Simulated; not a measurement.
Molecular dynamics of Cs4Rb12CO

Input:

```yaml
accuracy: low
crystal:
  lattice:
    - [11.696832, 0.0, 0.0]
    - [0.0, 11.696832, 0.0]
    - [0.0, 0.0, 23.772624]
  atoms:
    - { symbol: Cs, position: [0.0, 0.0, 0.0420652] }
    - { symbol: Rb, position: [0.25, 0.75, 0.4110873] }
    - { symbol: Rb, position: [0.25, 0.25, 0.4110873] }
    - { symbol: Rb, position: [0.5, 0.0, 0.0420652] }
    - { symbol: Cs, position: [0.0, 0.5, 0.2880799] }
    - { symbol: Rb, position: [0.25, 0.25, 0.1650726] }
    - { symbol: Rb, position: [0.25, 0.75, 0.1650726] }
    - { symbol: Rb, position: [0.5, 0.5, 0.2880799] }
    - { symbol: Cs, position: [0.5, 0.0, 0.2880799] }
    - { symbol: Rb, position: [0.75, 0.75, 0.1650726] }
    - { symbol: Rb, position: [0.75, 0.25, 0.1650726] }
    - { symbol: Rb, position: [0.0, 0.0, 0.2880799] }
    - { symbol: Cs, position: [0.5, 0.5, 0.0420652] }
    - { symbol: Rb, position: [0.75, 0.25, 0.4110873] }
    - { symbol: Rb, position: [0.75, 0.75, 0.4110873] }
    - { symbol: Rb, position: [0.0, 0.5, 0.0420652] }
    - { symbol: C, position: [0.7342864, 0.4975339, 0.5372937] }
    - { symbol: O, position: [0.7342864, 0.4975339, 0.5860893] }
basis:
  ecutwfc: 420.0
kpoints:
  mp_grid: { grid: [1, 1, 1] }
hamiltonian:
  xc: pbe
scf:
  occupations: { method: fermi_dirac, width: 0.15 }
  lower_state_search: "off"
md:
  timestep: 1
  n_steps: 500
  ensemble: nve
  initial_velocities: zero
  seed: 818566
  initial_site_velocities:
    - { site: 16, velocity: [0.0, 0.0, -0.023477] }
    - { site: 17, velocity: [0.0, 0.0, -0.023477] }
  constraints: [{ sites: [0, 3, 12, 15] }]
```

Launched with:

```bash
$ dft run input.yaml --threads 4 --pin off --max-ram 10240MiB --backend cpu --events-out ev --progress --plain --runs-dir out
```

It starts from an unrelaxed structure (largest force component 1.06 eV/Å).

Output, in part (step lines):

```
md step     0: t =     0.00 fs  T =   442.1 K  F+E_penalty+E_count = -62706.51591738 eV  E_kin = 0.800031 eV  conserved = -62705.71588601 eV  (11 SCF iters)
md step     1: t =     1.00 fs  T =   443.6 K  F+E_penalty+E_count = -62706.51860628 eV  E_kin = 0.802694 eV  conserved = -62705.71591218 eV  (7 SCF iters)
md step     2: t =     2.00 fs  T =   445.6 K  F+E_penalty+E_count = -62706.52230826 eV  E_kin = 0.806338 eV  conserved = -62705.71596994 eV  (7 SCF iters)
md step     3: t =     3.00 fs  T =   447.7 K  F+E_penalty+E_count = -62706.52612886 eV  E_kin = 0.810096 eV  conserved = -62705.71603302 eV  (7 SCF iters)
md step     4: t =     4.00 fs  T =   449.3 K  F+E_penalty+E_count = -62706.52909856 eV  E_kin = 0.813028 eV  conserved = -62705.71607061 eV  (7 SCF iters)
md step     5: t =     5.00 fs  T =   450.1 K  F+E_penalty+E_count = -62706.53065169 eV  E_kin = 0.814590 eV  conserved = -62705.71606143 eV  (4 SCF iters)
md step     6: t =     6.00 fs  T =   450.3 K  F+E_penalty+E_count = -62706.53094687 eV  E_kin = 0.814940 eV  conserved = -62705.71600716 eV  (3 SCF iters)
md step     7: t =     7.00 fs  T =   450.3 K  F+E_penalty+E_count = -62706.53083239 eV  E_kin = 0.814897 eV  conserved = -62705.71593563 eV  (3 SCF iters)
[... lines left out ...]
md step   499: t =   499.00 fs  T =   229.5 K  F+E_penalty+E_count = -62706.13121013 eV  E_kin = 0.415224 eV  conserved = -62705.71598649 eV  (2 SCF iters)
md step   500: t =   500.00 fs  T =   230.2 K  F+E_penalty+E_count = -62706.13252510 eV  E_kin = 0.416508 eV  conserved = -62705.71601757 eV  (8 SCF iters)
```

The steps, from the saved trajectory:

```json
{"time (fs)": "0", "T (K)": "442", "potential energy less start (eV)": "0.000", "conserved less start (meV/atom)": "0.00"}
{"time (fs)": "16", "T (K)": "460", "potential energy less start (eV)": "-0.032", "conserved less start (meV/atom)": "0.00"}
{"time (fs)": "32", "T (K)": "479", "potential energy less start (eV)": "-0.067", "conserved less start (meV/atom)": "-0.01"}
{"time (fs)": "48", "T (K)": "491", "potential energy less start (eV)": "-0.088", "conserved less start (meV/atom)": "-0.01"}
{"time (fs)": "64", "T (K)": "487", "potential energy less start (eV)": "-0.081", "conserved less start (meV/atom)": "-0.01"}
{"time (fs)": "80", "T (K)": "466", "potential energy less start (eV)": "-0.044", "conserved less start (meV/atom)": "0.00"}
{"time (fs)": "96", "T (K)": "445", "potential energy less start (eV)": "-0.006", "conserved less start (meV/atom)": "0.00"}
{"time (fs)": "112", "T (K)": "439", "potential energy less start (eV)": "0.005", "conserved less start (meV/atom)": "-0.01"}
{"time (fs)": "128", "T (K)": "455", "potential energy less start (eV)": "-0.023", "conserved less start (meV/atom)": "0.00"}
{"time (fs)": "144", "T (K)": "496", "potential energy less start (eV)": "-0.097", "conserved less start (meV/atom)": "-0.01"}
{"time (fs)": "160", "T (K)": "534", "potential energy less start (eV)": "-0.166", "conserved less start (meV/atom)": "-0.01"}
{"time (fs)": "176", "T (K)": "543", "potential energy less start (eV)": "-0.183", "conserved less start (meV/atom)": "0.00"}
{"time (fs)": "192", "T (K)": "517", "potential energy less start (eV)": "-0.136", "conserved less start (meV/atom)": "-0.01"}
{"time (fs)": "208", "T (K)": "464", "potential energy less start (eV)": "-0.039", "conserved less start (meV/atom)": "0.00"}
{"time (fs)": "224", "T (K)": "407", "potential energy less start (eV)": "0.063", "conserved less start (meV/atom)": "-0.01"}
{"time (fs)": "240", "T (K)": "350", "potential energy less start (eV)": "0.166", "conserved less start (meV/atom)": "0.00"}
{"time (fs)": "256", "T (K)": "335", "potential energy less start (eV)": "0.193", "conserved less start (meV/atom)": "-0.01"}
{"time (fs)": "272", "T (K)": "334", "potential energy less start (eV)": "0.196", "conserved less start (meV/atom)": "0.00"}
{"time (fs)": "288", "T (K)": "332", "potential energy less start (eV)": "0.199", "conserved less start (meV/atom)": "0.00"}
{"time (fs)": "304", "T (K)": "364", "potential energy less start (eV)": "0.140", "conserved less start (meV/atom)": "0.00"}
{"time (fs)": "320", "T (K)": "396", "potential energy less start (eV)": "0.083", "conserved less start (meV/atom)": "0.00"}
{"time (fs)": "336", "T (K)": "388", "potential energy less start (eV)": "0.097", "conserved less start (meV/atom)": "-0.01"}
{"time (fs)": "352", "T (K)": "342", "potential energy less start (eV)": "0.180", "conserved less start (meV/atom)": "0.00"}
{"time (fs)": "368", "T (K)": "300", "potential energy less start (eV)": "0.258", "conserved less start (meV/atom)": "-0.01"}
{"time (fs)": "384", "T (K)": "280", "potential energy less start (eV)": "0.294", "conserved less start (meV/atom)": "0.00"}
{"time (fs)": "400", "T (K)": "264", "potential energy less start (eV)": "0.322", "conserved less start (meV/atom)": "-0.01"}
{"time (fs)": "416", "T (K)": "223", "potential energy less start (eV)": "0.397", "conserved less start (meV/atom)": "0.00"}
{"time (fs)": "432", "T (K)": "193", "potential energy less start (eV)": "0.451", "conserved less start (meV/atom)": "0.00"}
{"time (fs)": "448", "T (K)": "204", "potential energy less start (eV)": "0.431", "conserved less start (meV/atom)": "-0.01"}
{"time (fs)": "464", "T (K)": "225", "potential energy less start (eV)": "0.394", "conserved less start (meV/atom)": "0.00"}
{"time (fs)": "480", "T (K)": "233", "potential energy less start (eV)": "0.379", "conserved less start (meV/atom)": "-0.01"}
{"time (fs)": "496", "T (K)": "228", "potential energy less start (eV)": "0.388", "conserved less start (meV/atom)": "0.00"}
```

All steps were run. The conserved energy stayed within 0.011 meV per atom of its start (net change -0.0073 meV per atom), so the integration is sound. A run of 0.5 ps of so small a system gives no equilibrium averages. Limits of this set-up: coarse k mesh, slab without dipole correction, no dispersion correction for a molecule that may bind weakly, a typed lattice constant that wasn't relaxed here, low accuracy level.

Mean squared displacements from the first frame to the last: Cs 0.17 Å², Rb 0.19 Å², C 61.84 Å², O 82.23 Å².

Last frame:

```xyz
18
Lattice="11.6968 0.0000 0.0000 0.0000 11.6968 0.0000 0.0000 0.0000 23.7726" Properties=species:S:1:pos:R:3
Cs 0.000 0.000 1.000
Rb 2.923 8.624 9.726
Rb 2.924 3.076 9.722
Rb 5.848 0.000 1.000
Cs 0.522 5.848 6.412
Rb 2.905 2.838 4.030
Rb 2.909 8.867 4.034
Rb 4.881 5.854 6.455
Cs 5.800 0.002 6.404
Rb 8.749 8.925 4.099
Rb 8.771 2.688 3.961
Rb -0.011 -0.004 6.438
Cs 5.848 5.848 1.000
Rb 8.818 2.334 9.533
Rb 8.810 9.391 9.585
Rb 0.000 5.848 1.000
C 8.924 5.404 4.927
O 9.543 6.420 4.935
```

The run took 26 min on 4 threads of Intel(R) Xeon(R) Platinum 8488C (Sapphire Rapids) (shared host), peak memory 2.2 GiB.
